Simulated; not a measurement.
**Migration of Mn in ZnS**

Aim: the barrier when Mn trades places with a neighbouring Zn vacancy in ZnS, in a supercell of 18 host sites. The ends are relaxed and joined by a climbing-image nudged elastic band.

Method: DFT PBE, scalar-relativistic, plane waves, PAW.

1 further run of the same task is left out (set aside as unsound or not needed).

## Step 1: The structure to begin with

Symmetry: R3m, No. 160, trigonal system. The conventional cell has a = 3.846 Å, b = 3.846 Å, c = 28.348 Å, α = 90.00°, β = 90.00°, γ = 120.00°. Around Zn (site symmetry 3m) lie 4 S at 2.36 Å. S (site symmetry 3m) has 4 Zn at 2.36 Å as nearest neighbours.

Structure file:

```
Zn S
1.0
     1.92310    1.11030    9.44929
    -1.92310    1.11030    9.44929
     0.00000   -2.22061    9.44929
Zn S
3 3
Direct
  0.99997 0.99997 0.99997
  0.22225 0.22225 0.22225
  0.44453 0.44453 0.44453
  0.08330 0.08330 0.08330
  0.52785 0.52785 0.52785
  0.30543 0.30543 0.30543
```

It goes back to an entry of the Materials Project, which need not be the stable form.

It is the result of an earlier relaxation at this level (volume 20.18 Å³/atom; gap on the mesh: 2.06 eV).

## Step 2: Relaxing the first end

The supercell's rows are -1 -1 2; 1 -2 1; 0 0 1 in vectors of the relaxed cell. Atom 1 is the Mn that will move.

input.yaml reads:

```yaml
crystal:
  lattice:
    - [0.0, -6.6618213655, 0.0]
    - [5.769306538, -3.3309106827, 0.0]
    - [0.0, -2.2206071218, 9.4492875734]
  atoms:
    - { symbol: Mn, position: [0.6667007607, 0.6666666667, 0.999897718], spin: 4.0 }
    - { symbol: Zn, position: [0.3333674273, 0.3333333333, 0.999897718] }
    - { symbol: Zn, position: [0.4444128207, 0.6666666667, 0.6667615378] }
    - { symbol: Zn, position: [0.1110794874, 0.3333333333, 0.6667615378] }
    - { symbol: Zn, position: [0.7777461541, 1.0, 0.6667615378] }
    - { symbol: Zn, position: [0.2221345777, 0.6666666667, 0.3335962668] }
    - { symbol: Zn, position: [0.8888012444, 0.3333333333, 0.3335962668] }
    - { symbol: Zn, position: [0.5554679111, 1.0, 0.3335962668] }
    - { symbol: S, position: [0.5833715598, 0.6666666667, 0.2498853205] }
    - { symbol: S, position: [0.2500382265, 0.3333333333, 0.2498853205] }
    - { symbol: S, position: [0.9167048932, 0.0, 0.2498853205] }
    - { symbol: S, position: [0.1388135693, 0.6666666667, 0.583559292] }
    - { symbol: S, position: [0.805480236, 0.3333333333, 0.583559292] }
    - { symbol: S, position: [0.4721469027, 1.0, 0.583559292] }
    - { symbol: S, position: [0.3612407117, 0.6666666667, 0.9162778649] }
    - { symbol: S, position: [0.0279073784, 0.3333333333, 0.9162778649] }
    - { symbol: S, position: [0.694574045, 0.0, 0.9162778649] }
basis:
  ecutwfc: 420
  xc_grid: 2
kpoints:
  mp_grid: { grid: [2, 2, 2], shift: [0.0, 0.0, 0.0] }
hamiltonian:
  xc: pbe
scf:
  occupations: { method: gaussian, width: 0.02 }
output:
  forces: true
  stress: false
  eigenvalues: true
  populations: true
  write_density: true
  write_potential: true
  elf: true
  volumetric_format: npy
magnetization:
  spin_polarized: true
relax:
  adjacent_minimum: "off"
  f_tol: 0.02
  max_steps: 60
```

The run is started by

```sh
dft run input.yaml --threads 4 --pin off --max-ram 10240MiB --backend cpu --events-out ev --progress --plain --runs-dir out
```

Log, cut to the lines that bear on the results:

```text
Warning: RAYON_NUM_THREADS=4 ignored (pool sized by the plan → 4); use --threads N
[...]
Pseudopotentials: kind: paw
Pseudopotential: Mn, paw, valence charge 15, recommended cutoff 420 eV (normal), Mn.paw
Pseudopotential: Zn, paw, valence charge 12, recommended cutoff 420 eV (normal), Zn.paw
Pseudopotential: S, paw, valence charge 6, recommended cutoff 420 eV (normal), S.paw
Functional definition: PBE
[...]
Crystal: 17 atoms, lattice volume = 363.175 Å³
Basis set: ecut = 420 eV, 7081 PW (Γ), exchange–correlation on 90×90×144 points (8 copies of the dense FFT grid, shifted against one another)
Bands: 96, of which v1, the nominal top of the filled ones, is band 77 counted from 1 (76 counted from 0)
Symmetry: 1 space group operations
[...]
relax step   4: F+E_penalty+E_count = -35261.91003712 eV  Δ(F+E_penalty+E_count) = -4.114e-2 eV  max|allowed force component| = 1.644e-1 eV/Å  Δτ_max = 0.0704 Å  (8 SCF iters, dr2 threshold 1.00e-4 eV, accepted)
[...]
relax step   5: F+E_penalty+E_count = -35261.92350854 eV  Δ(F+E_penalty+E_count) = -1.347e-2 eV  max|allowed force component| = 5.637e-2 eV/Å  Δτ_max = 0.0566 Å  (10 SCF iters, dr2 threshold 2.24e-6 eV, accepted)
SCF iter   1: F=—  HF=-35261.924336 eV  |F-HF|=—  |Δ(HF+E_count)|=         —  Δρ=4.76e-4 (↑4.76e-4 ↓3.19e-4)  dr2=6.12e-4  dr2_m=3.00e-4  M=3.000 μB ∫|m|=3.619 μB  β_m=0.65  ethr=3.17e-6  ⟨swp⟩=3.0  Hψ=3286  notcnv=0  defer=209
[...]
spin=Collinear: Resta preconditioning applied to the charge; magnetization (m = ρ↑ − ρ↓) channel mixes plain (no charge-response kernel on spin).
```

## Step 3: More of the same log: Mn on a Zn site beside a Zn vacancy, charge +0, atoms relaxed

Output, continued:

```text
SCF iter   2: F=—  HF=-35261.924219 eV  |F-HF|=—  |Δ(HF+E_count)|=   1.17e-4  Δρ=1.46e-4 (↑1.42e-4 ↓1.46e-4)  dr2=1.18e-4  dr2_m=2.17e-5  M=3.000 μB ∫|m|=3.621 μB  β_m=0.52  ethr=4.00e-7  ⟨swp⟩=2.0  Hψ=3056  notcnv=0  defer=209
SCF iter   3: F=—  HF=-35261.924282 eV  |F-HF|=—  |Δ(HF+E_count)|=   6.35e-5  Δρ=9.39e-5 (↑9.39e-5 ↓8.82e-5)  dr2=2.88e-5  dr2_m=1.82e-5  M=3.000 μB ∫|m|=3.619 μB  β_m=0.65  ethr=7.71e-8  ⟨swp⟩=2.0  Hψ=2816  notcnv=0  defer=209
SCF iter   4: F=—  HF=-35261.924327 eV  |F-HF|=—  |Δ(HF+E_count)|=   4.44e-5  Δρ=4.49e-5 (↑1.82e-5 ↓4.49e-5)  dr2=2.04e-5  dr2_m=1.62e-6  M=3.000 μB ∫|m|=3.618 μB  β_m=0.83  ethr=1.88e-8  ⟨swp⟩=2.0  Hψ=2628  notcnv=0  defer=209
SCF iter   5: F=—  HF=-35261.924343 eV  |F-HF|=—  |Δ(HF+E_count)|=   1.67e-5  Δρ=2.84e-5 (↑2.53e-5 ↓2.84e-5)  dr2=6.04e-6  dr2_m=8.64e-7  M=3.000 μB ∫|m|=3.616 μB  β_m=0.79  ethr=1.33e-8  ⟨swp⟩=2.0  Hψ=2750  notcnv=0  defer=209
SCF iter   6: F=—  HF=-35261.924341 eV  |F-HF|=—  |Δ(HF+E_count)|=   2.27e-6  Δρ=2.81e-5 (↑2.81e-5 ↓1.25e-5)  dr2=2.49e-6  dr2_m=5.78e-7  M=3.000 μB ∫|m|=3.615 μB  β_m=0.71  ethr=3.94e-9  ⟨swp⟩=2.0  Hψ=2764  notcnv=0  defer=209
SCF iter   7: F=—  HF=-35261.924341 eV  |F-HF|=—  |Δ(HF+E_count)|=   5.18e-7  Δρ=1.15e-5 (↑1.15e-5 ↓3.52e-6)  dr2=6.25e-7  dr2_m=6.81e-8  M=3.000 μB ∫|m|=3.616 μB  β_m=0.81  ethr=1.63e-9  ⟨swp⟩=2.0  Hψ=2721  notcnv=0  defer=209
SCF iter   8: F=—  HF=-35261.924341 eV  |F-HF|=—  |Δ(HF+E_count)|=   4.99e-7  Δρ=3.95e-6 (↑3.95e-6 ↓1.38e-6)  dr2=9.57e-8  dr2_m=7.33e-9  M=3.000 μB ∫|m|=3.616 μB  β_m=0.90  ethr=4.09e-10  ⟨swp⟩=2.0  Hψ=2764  notcnv=0  defer=209
SCF iter   9: F=—  HF=-35261.924341 eV  |F-HF|=—  |Δ(HF+E_count)|=   7.82e-8  Δρ=8.20e-7 (↑8.20e-7 ↓6.27e-7)  dr2=6.34e-9  dr2_m=1.51e-10  M=3.000 μB ∫|m|=3.616 μB  β_m=0.85  ethr=6.26e-11  ⟨swp⟩=2.0  Hψ=2764  notcnv=0  defer=209
SCF iter  10: F=-35261.924341 eV  HF=-35261.924341 eV  |F-HF|=3.92e-8  |Δ(HF+E_count)|=   7.51e-9  Δρ=1.48e-6 (↑1.36e-6 ↓1.48e-6)  dr2=3.99e-8  dr2_m=1.81e-10  M=3.000 μB ∫|m|=3.616 μB  ethr=4.14e-12  ⟨swp⟩=10.9  Hψ=10474  notcnv=0
SCF 6 converged in 10 iterations: F = -35261.924341 eV  dr2 = 3.99e-8
relax step   6: F+E_penalty+E_count = -35261.92434111 eV  Δ(F+E_penalty+E_count) = -8.326e-4 eV  max|allowed force component| = 1.392e-2 eV/Å  Δτ_max = 0.0087 Å  (10 SCF iters, accepted)
SCF converged after 10 iterations
Magnetization: 3.0000 μB (78.0000 up, 75.0000 down)
Absolute magnetization: 3.6185 μB (∫|ρ↑−ρ↓|, with the PAW one-centre terms)
Spin contamination: 0.2530 ħ² per cell (⟨S²⟩ above its minimum at these occupations)
Per-site moments (μB) at R_I (Å): [(2.676806310047425, 0.8999398654690159), (0.013157301095238487, 0.9585802948240219), (0.006328859694113787, 0.9684132878094192), (0.005697577697427588, 0.9698464035229281), (0.005824787513008494, 0.9695289328336025), (0.0020450693734817733, 0.9444353827420126), (0.002142321320521737, 0.9435631935758543), (0.0026627360740566156, 0.9452465562674908), (0.021621446809427007, 0.9576779819603153), (0.002736977120482277, 0.9585802948240219), (-0.009390155310903803, 0.9435631935758543), (-0.008460318162775185, 0.9695289328336025), (-0.004470935991067509, 0.9693902971181794), (-0.005401691152599127, 0.9684132878094192), (-0.037153799785133536, 0.9034540352088198), (-0.04876733915379435, 0.9000687727139173), (-0.0461842981179126, 0.8999398654690159)]
Free energy (F): -35261.924341 eV
Harris-Foulkes:  -35261.924341 eV  (|F-HF|=3.92e-8)
Internal energy: -35261.923423 eV  (E = F + TS)
E sigma→0 (E₀):  -35261.923882 eV
Entropy (-TS):   -0.000918 eV (-0.054 meV/atom)
Fermi energy:    5.269748 eV
--- Per-component energies (eV) ---
  E_band       = -455.258184
  E_kinetic    = 2174.802574
  E_local      = -18353.263505  (includes V_loc(G=0)·N_el)
  E_nonlocal   = 4799.610465
  E_hartree    = 7669.320463
  E_xc         = -1942.541259
  E_vxc        = -1288.786837  (∫ρ·V_xc dr)
  E_paw        = -19501.205654  (= ΣΔE_a)
  E_vpaw       = -3126.268198  (= ΣTr[D̂ρ^β])
  E_aug_tail   = -0.002482  (compensation charges beyond the density's cutoff)
  E_ewald      = -10108.644024
  E_smearing   = -0.000918  (= −TS)
  E_closure    = -0.000000  (closes the sum)
  Σ components = -35261.924341   (vs F -35261.924341, Δ=0.00e0)
--- Forces (eV/Å), atoms counted from 1 ---
  atom   1  Mn    -0.01315641    -0.00028992     0.00879005
  atom   2  Zn     0.00545186    -0.00244212     0.00213700
  atom   3  Zn    -0.00330391     0.00025636    -0.00054831
  atom   4  Zn    -0.00073273    -0.00085584    -0.00376598
  atom   5  Zn    -0.00180152     0.00257312     0.00918206
  atom   6  Zn    -0.00375397    -0.00131861     0.00134356
  atom   7  Zn     0.00147202    -0.00608304     0.00437283
  atom   8  Zn     0.00015176     0.00298094     0.00479915
  atom   9  S      0.00725984    -0.00131338     0.00094636
  atom  10  S      0.00845831     0.00623524    -0.00134866
  atom  11  S     -0.00581396     0.00321129    -0.00577041
  atom  12  S     -0.01303869    -0.00923926    -0.00865471
  atom  13  S      0.00975246     0.00358685    -0.00750818
  atom  14  S      0.00666214     0.00348899    -0.00795828
  atom  15  S     -0.00940854     0.01392134     0.00236429
  atom  16  S      0.00097912    -0.00444137     0.00227674
  atom  17  S      0.01083166    -0.01026933    -0.00068326
  max |Σ_I F_I| component: 2.58e-5 eV/Å
--- Band table (eV; the first three rows and the last of 16) ---
  k-point 0 ↑: bands = ["-75.8669", "-44.6329", "-44.6138", "-44.5575", "-7.9666", "-7.3810", "-7.2881", "-6.9764", "-6.9719", "-6.9118", "-6.8457", "-6.8357", "-6.3740", "-1.3562", "-1.3550", "-1.3251", "-1.2780", "-1.2680", "-1.2616", "-1.2476", "-1.2285", "-1.1914", "-1.1811", "-1.1328", "-1.1115", "-1.0957", "-1.0684", "-1.0358", "-1.0146", "-1.0069", "-0.9897", "-0.9794", "-0.9604", "-0.9502", "-0.9388", "-0.9294", "-0.9145", "-0.9072", "-0.8689", "-0.8552", "-0.7630", "-0.7612", "-0.7316", "-0.7304", "-0.6002", "-0.5901", "-0.5613", "-0.4545", "0.2524", "0.3223", "0.3614", "0.5546", "0.6082", "0.6609", "1.3635", "1.5651", "1.6464", "1.7014", "1.8270", "1.9296", "1.9614", "2.2327", "2.3135", "2.4090", "2.8938", "3.1806", "3.3459", "3.3920", "3.5069", "3.6719", "4.0409", "4.0703", "4.3876", "4.3943", "4.4722", "4.8193", "4.8298", "5.5706", "5.9894", "6.0047", "7.3438", "8.2998", "9.2705", "9.6435", "9.8246", "9.9606", "10.1358", "10.2186", "10.4483", "11.0668", "11.3352", "11.5246", "11.5859", "11.7740", "11.7969", "12.0192"]
[... 3 lines left out ...]
--- Relaxed structure (6 steps of the walk, 6 accepted, 0 SCFs on fresh bases) ---
  F+E_penalty+E_count = -35261.92434111 eV   max|allowed force component| = 1.392e-2 eV/Å
  atoms:
    - { symbol: Mn, position: [0.6679389658562787, 0.666358154558583, 0.9995735335164755] }
    - { symbol: Zn, position: [0.33072822541120067, 0.33328725024060507, 1.009985407807361] }
    - { symbol: Zn, position: [0.4489427956644596, 0.6640131287827513, 0.6689414265955996] }
    - { symbol: Zn, position: [0.10871088890843486, 0.3373591951261406, 0.6651882939280682] }
    - { symbol: Zn, position: [0.7761458167263824, 0.9959585803639646, 0.6661674159106952] }
    - { symbol: Zn, position: [0.2074733005826819, 0.6822286083432588, 0.3313139995147616] }
    - { symbol: Zn, position: [0.8917928636502515, 0.31613067909281356, 0.3313609076884622] }
    - { symbol: Zn, position: [0.5685886231516899, 1.0028862392287092, 0.3316251200510778] }
    - { symbol: S, position: [0.584737283927869, 0.667589637861169, 0.24526699745191477] }
    - { symbol: S, position: [0.2472752070792406, 0.33448188680782004, 0.25591012656201173] }
    - { symbol: S, position: [0.9190764751118715, -0.00013808021263113932, 0.23985968006999614] }
    - { symbol: S, position: [0.14206714177138582, 0.6683943561382594, 0.5845552119707016] }
    - { symbol: S, position: [0.8058629918178835, 0.32923368856545054, 0.584531425162631] }
    - { symbol: S, position: [0.4679749971043333, 0.9998928045770962, 0.5844666022331834] }
    - { symbol: S, position: [0.3986586844468563, 0.6443796732414054, 0.9183644101277199] }
    - { symbol: S, position: [0.01258986405865209, 0.3743074982803354, 0.9155723651556983] }
    - { symbol: S, position: [0.671423780730529, -0.016363300995730273, 0.9173533582536421] }
--- Löwdin populations: 17 sites ---
  site symbol       q [e]    m [muB]
     0     Mn     14.1304     2.9888
     1     Zn     10.7197     0.0134
     2     Zn     10.7173     0.0065
     3     Zn     10.7193     0.0066
     4     Zn     10.7194     0.0066
     5     Zn     10.7310     0.0027
     6     Zn     10.7318     0.0025
     7     Zn     10.7305     0.0028
     8      S      6.9141     0.0694
     9      S      7.0715     0.0052
    10      S      7.0258    -0.0156
    11      S      7.0539    -0.0133
    12      S      7.0576    -0.0073
    13      S      7.0569    -0.0085
    14      S      6.7036    -0.0377
    15      S      6.6914    -0.0591
    16      S      6.6843    -0.0587
  spilling = 0.010075 (of n_electrons = 153.000000)
```

Run time: 2 min. Hardware: 4 threads of Intel Xeon at 2.70GHz, shared host; peak memory 1.4 GiB.

Relaxation path:

```tsv
step	energy from step 1 (eV/cell)	largest force component (eV/Å)
1	0.0000	0.9742
2	-0.2612	0.6162
3	-0.3694	0.5711
4	-0.4105	0.1644
5	-0.4240	0.0564
6	-0.4248	0.0139
```

Step 1 is the start.

Largest move: S16, 0.24 Å.

Total moment 3.00 μB. The largest moments inside atomic spheres (μB): Mn1 (2.68).

The maps below use the cell's axes, with the origin moved to put the defect at the centre.

Density in a lattice plane of the grid's cell (edges 6.66 and 9.71 Å, at 0.488 of the third edge), which holds Mn and Zn and S.

Values in e/Å³, 12 rows by 8 columns:
```
 1.03  0.28  0.08  0.08  0.05  0.02  0.02  0.15
16.46  2.81  0.42  0.87  0.41  0.05  0.03  0.19
 0.32  0.37  0.50  0.55  1.07  0.12  0.02  0.07
 0.04  0.04  0.12  0.70  0.72  0.10  0.01  0.02
 0.04  0.10  0.11  0.53  2.02  0.12  0.02  0.01
 0.12  0.81  0.88  1.26 24.27  0.73  0.06  0.02
 0.09  0.99  0.64  0.57  0.68  0.26  0.09  0.02
 0.03  0.30  0.77  0.24  0.06  0.05  0.04  0.02
 0.09  0.24  1.37  0.24  0.03  0.02  0.05  0.09
 0.87  0.45 24.05  1.59  0.05  0.02  0.14  0.79
 0.46  0.56  0.34  0.26  0.07  0.02  0.11  0.99
 0.79  0.27  0.05  0.04  0.03  0.01  0.03  0.27
```
Columns run along the first of these edges and rows up along the second, over one cell in 8 and 12 even steps from the bottom left corner. Atoms in the plane (fractional): Mn at (0.49, 0.51), Zn at (0.27, 0.18), Zn at (0.03, 0.84), S at (0.41, 0.76), S at (0.97, 0.09), S at (0.22, 0.43).

ELF in the same plane.

Ten even steps from ' ' (0.00) to '@' (0.89):
```
------..                  ..::::
    ....::==++==::        ......
      ::**%%%%%%##==      ......
      ::%%@@++##@@##::      ....
..::..::%%@@..  %%%%==      ....
......::**@@%%##@@%%++          
        ::**%%%%%%##--          
  ............::::....          
::**%%##**::--##%%==..          
++@@@@@@@@**--%%@@##::....    ..
++@@%%::==@@++--**==......      
--%%%%==--%%%%--......::..      
  ==%%@@@@@@##--........        
  ..--==++++==..                
--..............          ..----
%%++::      ....        --**%%%%
%%@@==..    ......    ..++%%@@**
..@@%%::..........      ==%%%%  
**@@%%==........        ::**%%##
@@@@##--                  --##@@
```
Columns run along the first of these edges and rows up along the second, over one cell in 16 and 20 even steps from the bottom left corner. Atoms in the plane (fractional): Mn at (0.49, 0.51), Zn at (0.27, 0.18), Zn at (0.03, 0.84), S at (0.41, 0.76), S at (0.97, 0.09), S at (0.22, 0.43).

Both are smooth fields of the valence electrons: close to the nuclei they are not physical.

Spin density (up less down) in a lattice plane of the grid's cell (edges 6.66 and 9.71 Å, at 0.488 of the third edge), which holds Mn and Zn and S.

Ten even steps from '0' (-0.05 e/Å³) to '9' (5.18 e/Å³):
```
0000000000000000
0000000000000000
0000000000000000
0000000000000000
0000000000000000
0000000000000000
0000000000000000
0000000000000000
0000000340000000
0000000493000000
0000000021000000
0000000000000000
0000000000000000
0000000000000000
0000000000000000
0000000000000000
0000000000000000
0000000000000000
0000000000000000
0000000000000000
```
Columns run along the first of these edges and rows up along the second, over one cell in 16 and 20 even steps from the bottom left corner. Atoms in the plane (fractional): Mn at (0.49, 0.51), Zn at (0.27, 0.18), Zn at (0.03, 0.84), S at (0.41, 0.76), S at (0.97, 0.09), S at (0.22, 0.43).

Maxima of ELF outside the ion cores: 0.94 beside S, off the lines to its neighbours, 0.9 Å from S; 0.90 on the S–Zn line, 0.8 Å from S; 0.88 in the shell around S, 0.8 Å from S.

## Step 4: The cell after the jump, relaxed

Mn now sits on the site that was empty.

input.yaml, as its differences from that of step 2:

```diff
@@ -6,3 +6,3 @@
   atoms:
-    - { symbol: Mn, position: [0.6667007607, 0.6666666667, 0.999897718], spin: 4.0 }
+    - { symbol: Mn, position: [1.000034094, 0.0, 0.999897718], spin: 2.94 }
     - { symbol: Zn, position: [0.3333674273, 0.3333333333, 0.999897718] }
```

The run is started by

```sh
dft run input.yaml --threads 4 --pin off --max-ram 10240MiB --backend cpu --events-out ev --progress --plain --runs-dir out
```

Log, cut to the lines that bear on the results:

```text
Warning: RAYON_NUM_THREADS=4 ignored (pool sized by the plan → 4); use --threads N
[...]
Pseudopotentials: kind: paw
Pseudopotential: Mn, paw, valence charge 15, recommended cutoff 420 eV (normal), Mn.paw
Pseudopotential: Zn, paw, valence charge 12, recommended cutoff 420 eV (normal), Zn.paw
Pseudopotential: S, paw, valence charge 6, recommended cutoff 420 eV (normal), S.paw
Functional definition: PBE
[...]
Crystal: 17 atoms, lattice volume = 363.175 Å³
[...]
relax step   5: F+E_penalty+E_count = -35261.92351793 eV  Δ(F+E_penalty+E_count) = -1.340e-2 eV  max|allowed force component| = 5.603e-2 eV/Å  Δτ_max = 0.0563 Å  (10 SCF iters, dr2 threshold 2.27e-6 eV, accepted)
SCF iter   1: F=—  HF=-35261.924382 eV  |F-HF|=—  |Δ(HF+E_count)|=         —  Δρ=4.68e-4 (↑4.68e-4 ↓2.64e-4)  dr2=6.07e-4  dr2_m=2.36e-4  M=3.000 μB ∫|m|=3.619 μB  β_m=0.65  ethr=3.16e-6  ⟨swp⟩=3.0  Hψ=3271  notcnv=0  defer=193
[...]
```

(Part 1 of 3 ends here.)
